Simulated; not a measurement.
# Y4LuGe: from a guess to a relaxed structure, part 2 of 4

The task: take a trial cell of Y4LuGe to zero force and stress.

DFT PBE, scalar-relativistic, plane waves, PAW. The steps go on from the part before.

### 3 Coarse relaxation

Changes to input.yaml since step 2:

```diff
@@ -25 +25,6 @@
   eigenvalues: true
+relax:
+  adjacent_minimum: "off"
+  f_tol: 0.04
+  max_steps: 70
+  cell: { stress_tol: 0.4 }
```

Run with:

```console
> dft run input.yaml --threads 1 --pin off --max-ram 2560MiB --backend cpu --events-out ev --progress --plain --runs-dir out
```

What it wrote:

```text
Warning: RAYON_NUM_THREADS=1 ignored (pool sized by the plan → 1); use --threads N
Engine: dft, x86_64-unknown-linux-gnu
Pseudopotentials: kind: paw
Pseudopotential: Y, paw, valence charge 11, recommended cutoff 420 eV (normal), Y.paw
Pseudopotential: Lu, paw, valence charge 25, recommended cutoff 420 eV (normal), Lu.paw
Pseudopotential: Ge, paw, valence charge 14, recommended cutoff 420 eV (normal), Ge.paw
Functional definition: PBE
  parameter kappa = 0.804
  parameter beta = 0.06672455060314922
  exchange = pbe_x(kappa = kappa, mu = beta*pi^2/3)
  correlation = pbe_c(beta = beta)
Crystal: 6 atoms, lattice volume = 115.179 Å³
Basis set: ecut = 420 eV, 2213 PW (Γ), exchange–correlation on 60×60×90 points (8 copies of the dense FFT grid, shifted against one another)
Bands: 50, of which v1, the nominal top of the filled ones, is band 42 counted from 1 (41 counted from 0)
Symmetry: 16 space group operations
Space group: P4/mmm (ITA 123), of the structure as read, at distance tolerance 4.9e-5 Å
k-points: 18 of 64
Non-local potential: Y, projectors of the file, l = 0: 3, l = 1: 2, l = 2: 2, l = 3: 1
Non-local potential: Lu, projectors of the file, l = 0: 3, l = 1: 2, l = 2: 2, l = 3: 3
Non-local potential: Ge, projectors of the file, l = 0: 2, l = 1: 2, l = 2: 3, l = 3: 1
PAW form: soft (Blöchl's): semilocal exchange-correlation on the pseudo side does not see the compensation charge
PAW one-centre angular grid: Y, 590 points (default); XC on 64 Gauss nodes
PAW one-centre angular grid: Lu, 590 points (default); XC on 64 Gauss nodes
PAW one-centre angular grid: Ge, 590 points (default); XC on 64 Gauss nodes
Initial density: superposition of atomic densities (neutral atoms: chi_scale 0, normalization atom), corrected by the library's trained network
Initial wavefunctions: pseudopotential atomic-orbital guess
Functional: x = pbe(κ = 0.804, μ = 0.2195149727645171), c = pbe(β = 0.06672455060314922)
SCF iter   1: F=—  HF=-34413.029120 eV  |F-HF|=—  |Δ(HF+E_count)|=         —  Δρ=8.77e-3  dr2=3.43e-1  ethr=1.77e-3  ⟨swp⟩=7.5  Hψ=3820  notcnv=0
preconditioner: auto → Kerker (q_TF=auto, 2.583 Å⁻¹)  [metal: Δε(μ)=0.055 eV  Ē_g=15.922 eV  σ=0.100 eV  W_gap=0.30  n_scr=36 (ndim 8)  ℏωp=29.6 eV  f_vac=0.000  D(μ)=5.08/eV (n_scr^D=36)]
SCF iter   2: F=—  HF=-34412.987717 eV  |F-HF|=—  |Δ(HF+E_count)|=   4.14e-2  Δρ=4.93e-3  dr2=1.16e-1  ethr=4.13e-4  ⟨swp⟩=2.2  Hψ=1674  notcnv=0  defer=12
SCF iter   3: F=—  HF=-34412.988892 eV  |F-HF|=—  |Δ(HF+E_count)|=   1.18e-3  Δρ=3.79e-3  dr2=2.07e-2  ethr=1.40e-4  ⟨swp⟩=2.8  Hψ=1597  notcnv=0  defer=12
SCF iter   4: F=—  HF=-34412.969444 eV  |F-HF|=—  |Δ(HF+E_count)|=   1.94e-2  Δρ=1.50e-3  dr2=5.74e-3  ethr=2.49e-5  ⟨swp⟩=3.0  Hψ=2114  notcnv=0  defer=40
SCF iter   5: F=—  HF=-34412.968549 eV  |F-HF|=—  |Δ(HF+E_count)|=   8.94e-4  Δρ=6.41e-4  dr2=1.38e-3  ethr=6.92e-6  ⟨swp⟩=2.0  Hψ=1603  notcnv=0  defer=40
SCF iter   6: F=—  HF=-34412.968104 eV  |F-HF|=—  |Δ(HF+E_count)|=   4.45e-4  Δρ=3.02e-4  dr2=2.49e-4  ethr=1.66e-6  ⟨swp⟩=2.1  Hψ=1477  notcnv=0  defer=40
SCF iter   7: F=—  HF=-34412.968129 eV  |F-HF|=—  |Δ(HF+E_count)|=   2.49e-5  Δρ=1.70e-4  dr2=6.87e-5  ethr=3.00e-7  ⟨swp⟩=2.9  Hψ=1740  notcnv=0  defer=40
SCF iter   8: F=—  HF=-34412.968095 eV  |F-HF|=—  |Δ(HF+E_count)|=   3.45e-5  Δρ=3.42e-5  dr2=2.92e-6  ethr=8.28e-8  ⟨swp⟩=2.3  Hψ=1504  notcnv=0  defer=40
SCF iter   9: F=—  HF=-34412.968095 eV  |F-HF|=—  |Δ(HF+E_count)|=   5.29e-7  Δρ=1.65e-5  dr2=6.39e-7  ethr=3.51e-9  ⟨swp⟩=2.8  Hψ=1666  notcnv=0  defer=40
SCF iter  10: F=-34412.968095 eV  HF=-34412.968095 eV  |F-HF|=1.69e-8  |Δ(HF+E_count)|=   8.77e-8  Δρ=3.97e-6  dr2=1.88e-8  ethr=1.20e-10  ⟨swp⟩=12.4  Hψ=5929  notcnv=0
SCF 1 converged in 10 iterations: F = -34412.968095 eV  dr2 = 1.88e-8
relax step   1: F+E_penalty+E_count = -34412.96809503 eV  Δ(F+E_penalty+E_count) = +0.000e0 eV  max|allowed force component| = 9.961e-1 eV/Å  Δτ_max = 0.0000 Å  P = +49.832 GPa  Ω = 115.179 Å³  (10 SCF iters, dr2 threshold 1.00e-7 eV, accepted)
Crystal: 6 atoms, lattice volume = 132.932 Å³
Basis set: ecut = 420 eV, 2597 PW (Γ), exchange–correlation on 60×60×90 points (8 copies of the dense FFT grid, shifted against one another)
Initial density: handed on by an earlier stage of this run
Initial wavefunctions: those handed on with the density
iter 1 solved again at ethr=1.43e-4 eV; its pass at ethr=3.10e-3 eV (dr2=1.19e-1 eV) is discarded
SCF iter   1: F=—  HF=-34417.234752 eV  |F-HF|=—  |Δ(HF+E_count)|=         —  Δρ=8.93e-3  dr2=1.11e-1  ethr=1.43e-4  ⟨swp⟩=2.9  Hψ=6182  notcnv=0
preconditioner: auto → Kerker (q_TF=auto, 2.522 Å⁻¹)  [metal: Δε(μ)=0.013 eV  Ē_g=15.824 eV  σ=0.100 eV  W_gap=0.07  n_scr=36 (ndim 8)  ℏωp=27.5 eV  f_vac=0.000  D(μ)=7.70/eV (n_scr^D=74)]
SCF iter   2: F=—  HF=-34417.213044 eV  |F-HF|=—  |Δ(HF+E_count)|=   2.17e-2  Δρ=4.67e-3  dr2=4.50e-2  ethr=1.34e-4  ⟨swp⟩=3.0  Hψ=1908  notcnv=0
SCF iter   3: F=—  HF=-34417.205425 eV  |F-HF|=—  |Δ(HF+E_count)|=   7.62e-3  Δρ=3.40e-3  dr2=2.17e-2  ethr=5.42e-5  ⟨swp⟩=3.0  Hψ=1967  notcnv=0  defer=12
SCF iter   4: F=—  HF=-34417.198011 eV  |F-HF|=—  |Δ(HF+E_count)|=   7.41e-3  Δρ=1.23e-3  dr2=4.09e-3  ethr=2.62e-5  ⟨swp⟩=3.0  Hψ=2141  notcnv=0  defer=12
SCF iter   5: F=—  HF=-34417.197346 eV  |F-HF|=—  |Δ(HF+E_count)|=   6.65e-4  Δρ=6.27e-4  dr2=8.40e-4  ethr=4.92e-6  ⟨swp⟩=2.4  Hψ=1806  notcnv=0  defer=11
SCF iter   6: F=—  HF=-34417.196973 eV  |F-HF|=—  |Δ(HF+E_count)|=   3.73e-4  Δρ=2.21e-4  dr2=6.14e-5  ethr=1.01e-6  ⟨swp⟩=2.7  Hψ=1898  notcnv=0  defer=11
SCF iter   7: F=—  HF=-34417.197090 eV  |F-HF|=—  |Δ(HF+E_count)|=   1.17e-4  Δρ=9.07e-5  dr2=1.30e-5  ethr=7.40e-8  ⟨swp⟩=3.1  Hψ=2117  notcnv=0  defer=11
SCF iter   8: F=—  HF=-34417.197089 eV  |F-HF|=—  |Δ(HF+E_count)|=   1.76e-6  Δρ=2.00e-5  dr2=8.36e-7  ethr=1.57e-8  ⟨swp⟩=2.7  Hψ=1810  notcnv=0  defer=11
SCF iter   9: F=-34417.197089 eV  HF=-34417.197089 eV  |F-HF|=4.47e-8  |Δ(HF+E_count)|=   3.33e-7  Δρ=1.18e-5  dr2=2.36e-7  ethr=7.23e-10  ⟨swp⟩=13.2  Hψ=5663  notcnv=0
SCF 2 converged in 9 iterations: F = -34417.197089 eV  dr2 = 2.36e-7
relax step   2: F+E_penalty+E_count = -34417.19708893 eV  Δ(F+E_penalty+E_count) = -4.229e0 eV  max|allowed force component| = 3.894e-1 eV/Å  Δτ_max = 0.0220 Å  P = +27.439 GPa  Ω = 132.932 Å³  energy of the carried Pulay correction = -2.408e-3 eV  (9 SCF iters, dr2 threshold 6.00e-7 eV, accepted)
Crystal: 6 atoms, lattice volume = 150.457 Å³
Basis set: ecut = 420 eV, 2911 PW (Γ), exchange–correlation on 60×60×90 points (8 copies of the dense FFT grid, shifted against one another)
iter 1 solved again at ethr=2.30e-4 eV; its pass at ethr=3.10e-3 eV (dr2=1.91e-1 eV) is discarded
SCF iter   1: F=—  HF=-34419.464687 eV  |F-HF|=—  |Δ(HF+E_count)|=         —  Δρ=7.21e-3  dr2=1.93e-1  ethr=2.30e-4  ⟨swp⟩=2.0  Hψ=6210  notcnv=0
preconditioner: auto → Kerker (q_TF=auto, 2.471 Å⁻¹)  [metal: Δε(μ)=0.039 eV  Ē_g=14.535 eV  σ=0.100 eV  W_gap=0.22  n_scr=36 (ndim 8)  ℏωp=24.8 eV  f_vac=0.000  D(μ)=8.72/eV (n_scr^D=90)]
SCF iter   2: F=—  HF=-34419.433222 eV  |F-HF|=—  |Δ(HF+E_count)|=   3.15e-2  Δρ=4.46e-3  dr2=8.49e-2  ethr=2.30e-4  ⟨swp⟩=2.0  Hψ=1040  notcnv=0
SCF iter   3: F=—  HF=-34419.436973 eV  |F-HF|=—  |Δ(HF+E_count)|=   3.75e-3  Δρ=2.81e-3  dr2=2.85e-2  ethr=1.02e-4  ⟨swp⟩=3.1  Hψ=1791  notcnv=0  defer=4
SCF iter   4: F=—  HF=-34419.422566 eV  |F-HF|=—  |Δ(HF+E_count)|=   1.44e-2  Δρ=1.64e-3  dr2=7.64e-3  ethr=3.43e-5  ⟨swp⟩=3.0  Hψ=2527  notcnv=0  defer=9
SCF iter   5: F=—  HF=-34419.422579 eV  |F-HF|=—  |Δ(HF+E_count)|=   1.34e-5  Δρ=1.30e-3  dr2=4.06e-3  ethr=9.21e-6  ⟨swp⟩=3.0  Hψ=1937  notcnv=0  defer=5
SCF iter   6: F=—  HF=-34419.421055 eV  |F-HF|=—  |Δ(HF+E_count)|=   1.52e-3  Δρ=5.66e-4  dr2=7.09e-4  ethr=4.89e-6  ⟨swp⟩=3.1  Hψ=1921  notcnv=0  defer=5
SCF iter   7: F=—  HF=-34419.420853 eV  |F-HF|=—  |Δ(HF+E_count)|=   2.02e-4  Δρ=2.03e-4  dr2=1.07e-4  ethr=8.55e-7  ⟨swp⟩=2.8  Hψ=1948  notcnv=0  defer=5
SCF iter   8: F=—  HF=-34419.421172 eV  |F-HF|=—  |Δ(HF+E_count)|=   3.19e-4  Δρ=1.41e-4  dr2=3.62e-5  ethr=1.29e-7  ⟨swp⟩=2.6  Hψ=1609  notcnv=0  defer=5
SCF iter   9: F=—  HF=-34419.421166 eV  |F-HF|=—  |Δ(HF+E_count)|=   6.20e-6  Δρ=6.42e-5  dr2=8.05e-6  ethr=4.36e-8  ⟨swp⟩=2.1  Hψ=1424  notcnv=0  defer=5
SCF iter  10: F=-34419.421164 eV  HF=-34419.421164 eV  |F-HF|=1.58e-7  |Δ(HF+E_count)|=   1.77e-6  Δρ=1.18e-5  dr2=1.66e-7  ethr=7.23e-10  ⟨swp⟩=11.0  Hψ=6679  notcnv=0
SCF 3 converged in 10 iterations: F = -34419.421164 eV  dr2 = 1.66e-7
relax step   3: F+E_penalty+E_count = -34419.42116394 eV  Δ(F+E_penalty+E_count) = -2.224e0 eV  max|allowed force component| = 1.666e-1 eV/Å  Δτ_max = 0.0051 Å  P = +14.214 GPa  Ω = 150.457 Å³  energy of the carried Pulay correction = -4.473e-3 eV  (10 SCF iters, dr2 threshold 6.00e-7 eV, accepted)
[... from here on, the SCF cycles and remarks between the steps are left out ...]
relax step   4: F+E_penalty+E_count = -34420.50376343 eV  Δ(F+E_penalty+E_count) = -1.083e0 eV  max|allowed force component| = 1.811e-2 eV/Å  Δτ_max = 0.0016 Å  P = +5.846 GPa  Ω = 168.230 Å³  energy of the carried Pulay correction = -6.311e-3 eV  (11 SCF iters, dr2 threshold 6.00e-7 eV, accepted)
relax step   5: F+E_penalty+E_count = -34420.81916783 eV  Δ(F+E_penalty+E_count) = -3.154e-1 eV  max|allowed force component| = 4.255e-2 eV/Å  Δτ_max = 0.0132 Å  P = +0.904 GPa  Ω = 183.574 Å³  energy of the carried Pulay correction = -7.727e-3 eV  (9 SCF iters, dr2 threshold 6.00e-7 eV, accepted)
relax step   6: F+E_penalty+E_count = -34420.83106213 eV  Δ(F+E_penalty+E_count) = -1.189e-2 eV  max|allowed force component| = 3.435e-2 eV/Å  Δτ_max = 0.0090 Å  P = -0.018 GPa  Ω = 186.853 Å³  energy of the carried Pulay correction = -8.012e-3 eV  (9 SCF iters, dr2 threshold 6.00e-7 eV, accepted)
relax step   7: F+E_penalty+E_count = -34420.83282401 eV  Δ(F+E_penalty+E_count) = -1.762e-3 eV  max|allowed force component| = 2.459e-2 eV/Å  Δτ_max = 0.0066 Å  P = -0.077 GPa  Ω = 187.166 Å³  energy of the carried Pulay correction = -8.038e-3 eV  (10 SCF iters, accepted)
relax step   8: F+E_penalty+E_count = -34420.99120844 eV  Δ(F+E_penalty+E_count) = -1.584e-1 eV  max|allowed force component| = 2.227e-2 eV/Å  Δτ_max = 0.0000 Å  P = +1.365 GPa  Ω = 187.166 Å³  stress off target by 1.75e0 GPa  SCF on the basis re-selected at this cell (its energy is not comparable with the rows above)  (10 SCF iters)
relax step   9: F+E_penalty+E_count = -34421.03550117 eV  Δ(F+E_penalty+E_count) = -4.429e-2 eV  max|allowed force component| = 7.380e-2 eV/Å  Δτ_max = 0.0229 Å  P = -0.122 GPa  Ω = 194.791 Å³  energy of the carried Pulay correction = -6.452e-4 eV  (10 SCF iters, dr2 threshold 6.00e-7 eV, accepted)
relax step  10: F+E_penalty+E_count = -34421.05112185 eV  Δ(F+E_penalty+E_count) = -1.562e-2 eV  max|allowed force component| = 3.557e-2 eV/Å  Δτ_max = 0.0351 Å  P = -0.154 GPa  Ω = 195.947 Å³  energy of the carried Pulay correction = -7.615e-4 eV  (9 SCF iters, dr2 threshold 3.40e-7 eV, accepted)
relax step  11: F+E_penalty+E_count = -34421.09660537 eV  Δ(F+E_penalty+E_count) = -4.548e-2 eV  max|allowed force component| = 1.927e-3 eV/Å  Δτ_max = 0.0612 Å  P = +0.150 GPa  Ω = 196.822 Å³  energy of the carried Pulay correction = -8.587e-4 eV  (13 SCF iters, accepted)
relax step  12: F+E_penalty+E_count = -34421.14523506 eV  Δ(F+E_penalty+E_count) = -4.863e-2 eV  max|allowed force component| = 7.152e-2 eV/Å  Δτ_max = 0.0499 Å  P = +0.341 GPa  Ω = 198.114 Å³  energy of the carried Pulay correction = -1.002e-3 eV  (10 SCF iters, dr2 threshold 6.00e-7 eV, accepted)
relax step  13: F+E_penalty+E_count = -34421.17367730 eV  Δ(F+E_penalty+E_count) = -2.844e-2 eV  max|allowed force component| = 4.354e-2 eV/Å  Δτ_max = 0.0214 Å  P = +0.023 GPa  Ω = 200.301 Å³  energy of the carried Pulay correction = -1.250e-3 eV  (9 SCF iters, dr2 threshold 6.00e-7 eV, accepted)
relax step  14: F+E_penalty+E_count = -34421.17525852 eV  Δ(F+E_penalty+E_count) = -1.581e-3 eV  max|allowed force component| = 3.250e-3 eV/Å  Δτ_max = 0.0058 Å  P = -0.017 GPa  Ω = 200.127 Å³  energy of the carried Pulay correction = -1.231e-3 eV  (9 SCF iters, dr2 threshold 1.18e-7 eV, accepted)
Basis set: ecut = 420 eV, 3909 PW (Γ), exchange–correlation on 64×64×120 points (8 copies of the dense FFT grid, shifted against one another)
iter 1 solved again at ethr=4.62e-7 eV; its pass at ethr=3.10e-3 eV (dr2=3.83e-4 eV) is discarded
SCF iter   1: F=—  HF=-34421.163954 eV  |F-HF|=—  |Δ(HF+E_count)|=         —  Δρ=1.65e-3  dr2=2.25e-4  ethr=4.62e-7  ⟨swp⟩=4.1  Hψ=7186  notcnv=0
preconditioner: auto → Kerker (q_TF=auto, 2.356 Å⁻¹)  [metal: Δε(μ)=0.020 eV  Ē_g=4.619 eV  σ=0.100 eV  W_gap=0.11  n_scr=46 (ndim 8)  ℏωp=15.1 eV  f_vac=0.001  D(μ)=13.21/eV (n_scr^D=148)]
SCF iter   2: F=—  HF=-34421.183048 eV  |F-HF|=—  |Δ(HF+E_count)|=   1.91e-2  Δρ=8.42e-4  dr2=5.19e-5  ethr=2.71e-7  ⟨swp⟩=2.8  Hψ=1534  notcnv=0
SCF iter   3: F=—  HF=-34421.188464 eV  |F-HF|=—  |Δ(HF+E_count)|=   5.42e-3  Δρ=2.27e-4  dr2=6.03e-6  ethr=6.25e-8  ⟨swp⟩=2.3  Hψ=1525  notcnv=0
SCF iter   4: F=—  HF=-34421.188856 eV  |F-HF|=—  |Δ(HF+E_count)|=   3.92e-4  Δρ=2.39e-5  dr2=1.68e-6  ethr=7.26e-9  ⟨swp⟩=2.4  Hψ=1575  notcnv=0
SCF iter   5: F=—  HF=-34421.188856 eV  |F-HF|=—  |Δ(HF+E_count)|=   2.98e-7  Δρ=1.36e-5  dr2=9.45e-7  ethr=2.02e-9  ⟨swp⟩=2.5  Hψ=1717  notcnv=0
SCF iter   6: F=—  HF=-34421.188855 eV  |F-HF|=—  |Δ(HF+E_count)|=   3.69e-7  Δρ=6.63e-6  dr2=3.31e-7  ethr=1.14e-9  ⟨swp⟩=2.0  Hψ=1444  notcnv=0
SCF iter   7: F=—  HF=-34421.188855 eV  |F-HF|=—  |Δ(HF+E_count)|=   1.99e-8  Δρ=4.35e-6  dr2=4.43e-8  ethr=3.98e-10  ⟨swp⟩=2.0  Hψ=1583  notcnv=0
SCF iter   8: F=—  HF=-34421.188856 eV  |F-HF|=—  |Δ(HF+E_count)|=   6.29e-8  Δρ=1.57e-6  dr2=1.11e-8  ethr=5.34e-11  ⟨swp⟩=2.4  Hψ=1562  notcnv=0
SCF iter   9: F=-34421.188856 eV  HF=-34421.188856 eV  |F-HF|=8.15e-10  |Δ(HF+E_count)|=  2.98e-10  Δρ=6.56e-7  dr2=2.77e-9  ethr=4.63e-12  ⟨swp⟩=7.6  Hψ=4446  notcnv=0
SCF 15 converged in 9 iterations: F = -34421.188856 eV  dr2 = 2.77e-9
relax step  15: F+E_penalty+E_count = -34421.18885551 eV  Δ(F+E_penalty+E_count) = -1.360e-2 eV  max|allowed force component| = 2.820e-3 eV/Å  Δτ_max = 0.0000 Å  P = +0.088 GPa  Ω = 200.127 Å³  stress off target by 3.09e-1 GPa  SCF on the basis re-selected at this cell (its energy is not comparable with the rows above)  (9 SCF iters)
basis re-selected at this cell: Δ(F+E_penalty+E_count) = -1.360e-2 eV, ΔP = +0.105 GPa vs the last step (what re-selecting the basis moved, of the pressure what is left beyond the Pulay correction that the steps carried, after the strain that the cell walked since its last selection, with what the two solves' SCF thresholds leave and, on support functions, any second-order correction that the steps lacked; it is no measure of the basis error at this ecutwfc). The dense FFT grid was sized anew with the basis: this SCF ran on 32×32×60 points, the steps before it on 36×36×50, so part of this shift can come from that change (see relax.cell in the input reference). This SCF's stress stands 3.09e-1 GPa from its target on what of the cell is left free (relax.cell.stress_tol is 4.00e-1 GPa) and its largest allowed force component is 2.82e-3 eV/Å (relax.f_tol is 4.00e-2 eV/Å): within both
SCF converged after 9 iterations
Free energy (F): -34421.188856 eV
Harris-Foulkes:  -34421.188856 eV  (|F-HF|=8.15e-10)
Internal energy: -34421.122905 eV  (E = F + TS)
E sigma→0 (E₀):  -34421.155880 eV
Entropy (-TS):   -0.065950 eV (-10.992 meV/atom)
Fermi energy:    8.837902 eV
--- Per-component energies (eV) ---
  E_band       = -795.562137
  E_kinetic    = 1745.932564
  E_local      = -13553.801695  (includes V_loc(G=0)·N_el)
  E_nonlocal   = 1196.862300
  E_hartree    = 5552.087597
  E_xc         = -983.772277
  E_vxc        = -1114.827238  (∫ρ·V_xc dr)
  E_paw        = -20695.921651  (= ΣΔE_a)
  E_vpaw       = -173.906277  (= ΣTr[D̂ρ^β])
  E_aug_tail   = 0.000360  (compensation charges beyond the density's cutoff)
  E_ewald      = -7682.510103
  E_smearing   = -0.065950  (= −TS)
  E_closure    = -0.000000  (closes the sum)
  Σ components = -34421.188856   (vs F -34421.188856, Δ=0.00e0)
--- Forces (eV/Å), atoms counted from 1 ---
  atom   1  Y     -0.00000000    -0.00000000    -0.00282011
  atom   2  Y      0.00000000    -0.00000000     0.00282011
  atom   3  Y      0.00000000     0.00000000     0.00282011
  atom   4  Y     -0.00000000     0.00000000    -0.00282011
  atom   5  Lu    -0.00000000     0.00000000     0.00000000
  atom   6  Ge    -0.00000000     0.00000000     0.00000000
  max |Σ_I F_I| component: 1.39e-17 eV/Å
--- Stress (GPa, compression-positive) ---
       -0.022233       0.000000       0.000000
        0.000000      -0.022233       0.000000
        0.000000       0.000000       0.309463
  P = ⅓ Tr σ = 0.0883 GPa (0.883 kbar)
--- Band table (eV; the first three rows and the last of 18) ---
  k-point 0: bands = ["-48.1158", "-34.0328", "-34.0203", "-33.9427", "-33.9312", "-18.7903", "-18.7903", "-18.7054", "-14.9152", "-14.9152", "-14.9084", "-14.8640", "-14.8530", "-14.2363", "-14.2363", "-14.1807", "-14.1807", "-14.1619", "-13.9955", "-13.9767", "-13.8702", "-13.7823", "-13.7823", "-13.7570", "-13.7570", "0.3641", "3.1425", "3.1425", "3.1534", "3.1536", "3.1753", "3.1753", "3.1832", "5.0538", "5.1499", "6.9422", "6.9422", "7.1781", "7.2498", "8.2000", "8.4023", "8.5669", "8.7977", "9.1010", "9.1010", "10.5055", "10.5055", "10.5141", "10.9722", "11.1309"]
  k-point 1: bands = ["-48.1158", "-34.0328", "-34.0203", "-33.9427", "-33.9312", "-18.7903", "-18.7903", "-18.7054", "-14.9152", "-14.9152", "-14.9083", "-14.8640", "-14.8530", "-14.2370", "-14.2370", "-14.1800", "-14.1800", "-14.1578", "-13.9945", "-13.9809", "-13.8713", "-13.7826", "-13.7826", "-13.7568", "-13.7568", "0.3711", "3.1425", "3.1425", "3.1533", "3.1536", "3.1753", "3.1753", "3.1832", "4.6967", "5.6584", "6.8839", "6.9316", "6.9316", "7.3832", "8.1815", "8.4391", "8.7353", "8.7476", "9.2340", "9.2340", "10.1835", "10.2020", "10.2020", "10.5069", "11.3869"]
  k-point 2: bands = ["-48.1158", "-34.0328", "-34.0203", "-33.9427", "-33.9312", "-18.7903", "-18.7903", "-18.7054", "-14.9151", "-14.9151", "-14.9083", "-14.8640", "-14.8530", "-14.2377", "-14.2377", "-14.1793", "-14.1793", "-14.1536", "-13.9934", "-13.9853", "-13.8724", "-13.7828", "-13.7828", "-13.7566", "-13.7566", "0.3782", "3.1425", "3.1425", "3.1532", "3.1536", "3.1754", "3.1754", "3.1832", "4.5486", "6.1399", "6.4574", "6.9212", "6.9212", "7.4929", "8.1486", "8.4931", "8.6805", "9.0054", "9.4778", "9.4778", "9.8328", "9.8328", "9.9355", "9.9461", "11.7433"]
  k-point 17: bands = ["-48.1157", "-33.9869", "-33.9869", "-33.9752", "-33.9752", "-18.7962", "-18.7962", "-18.7058", "-14.9002", "-14.8880", "-14.8880", "-14.8707", "-14.8543", "-14.3343", "-14.2998", "-14.2820", "-14.2751", "-14.0860", "-14.0860", "-13.9088", "-13.9088", "-13.7306", "-13.7229", "-13.7198", "-13.7187", "0.8865", "3.1419", "3.1419", "3.1521", "3.1563", "3.1737", "3.1737", "3.1867", "5.9791", "5.9791", "6.9278", "7.5467", "7.8455", "8.0257", "8.0412", "8.0412", "9.0888", "9.0888", "9.2688", "9.4218", "9.6620", "9.6620", "9.7307", "9.7307", "10.8956"]
--- Relaxed structure (13 steps of the walk, 13 accepted, 2 SCFs on fresh bases) ---
  F+E_penalty+E_count = -34421.18885551 eV   max|allowed force component| = 2.820e-3 eV/Å   (the final SCF, on the basis selected at the relaxed cell)
  cell:  # Å, volume = 200.1267 Å³
    - [4.77543530268458, 2.164308326702286e-33, 5.4587542716910944e-33]
    - [1.6525506928022378e-33, 4.77543530268458, 1.0661617372917664e-34]
    - [-1.2274320856616476e-34, 1.5343178025842168e-34, 8.775645446798945]
  atoms:
    - { symbol: Y, position: [0.5, 7.75446952869488e-34, 0.7029447628620655] }
    - { symbol: Y, position: [1.8068157712399493e-33, 0.5, 0.29705523713793436] }
    - { symbol: Y, position: [0.5, 6.581348519401106e-34, 0.29705523713793436] }
    - { symbol: Y, position: [3.585697492607649e-34, 0.5, 0.7029447628620655] }
    - { symbol: Lu, position: [-1.1418726290870347e-33, -5.708490625581326e-34, 5.2445993323462426e-20] }
    - { symbol: Ge, position: [0.5, 0.5, 0.5] }
```

Run time: 100 s. Hardware: 1 thread of AMD EPYC 9R14 (Zen 4), shared host; peak memory 0.61 GiB.

Step by step:

| step | E - E(step 1) (eV/cell) | largest force component (eV/Å) | pressure (GPa) | volume (Å³) |
| --- | --- | --- | --- | --- |
| 1 | 0.0000 | 0.9961 | 49.83 | 115.18 |
| 2 | -4.2290 | 0.3894 | 27.44 | 132.93 |
| 3 | -6.4531 | 0.1666 | 14.21 | 150.46 |
| 4 | -7.5357 | 0.0181 | 5.85 | 168.23 |
| 5 | -7.8511 | 0.0426 | 0.90 | 183.57 |
| 6 | -7.8630 | 0.0343 | -0.02 | 186.85 |
| 7 | -7.8647 | 0.0246 | -0.08 | 187.17 |
| 8 | -8.0231 | 0.0223 | 1.36 | 187.17 |
| 9 | -8.0674 | 0.0738 | -0.12 | 194.79 |
| 10 | -8.0830 | 0.0356 | -0.15 | 195.95 |
| 11 | -8.1285 | 0.0019 | 0.15 | 196.82 |
| 12 | -8.1771 | 0.0715 | 0.34 | 198.11 |
| 13 | -8.2056 | 0.0435 | 0.02 | 200.30 |
| 14 | -8.2072 | 0.0032 | -0.02 | 200.13 |
| 15 | -8.2208 | 0.0028 | 0.09 | 200.13 |

Step 1 is the start. Steps 8, 15 each repeat the geometry before them on a plane-wave basis chosen anew, so the energy can jump there without any move.

|  | before | after | change |
| --- | --- | --- | --- |
| a (Å) | 4.310 | 4.775 | +10.8 % |
| b (Å) | 4.310 | 4.775 | +10.8 % |
| c (Å) | 6.202 | 8.776 | +41.5 % |
| volume (Å³/atom) | 19.20 | 33.35 | +73.8 % |
| shortest distance (Å) | 2.594 | 2.979 | +14.9 % |
| space group (0.01 Å) | P4/mmm | P4/mmm | same |

The run keeps the 16 symmetry operations of the start, so it could not have lowered the symmetry.

(Part 2 of 4 ends here.)
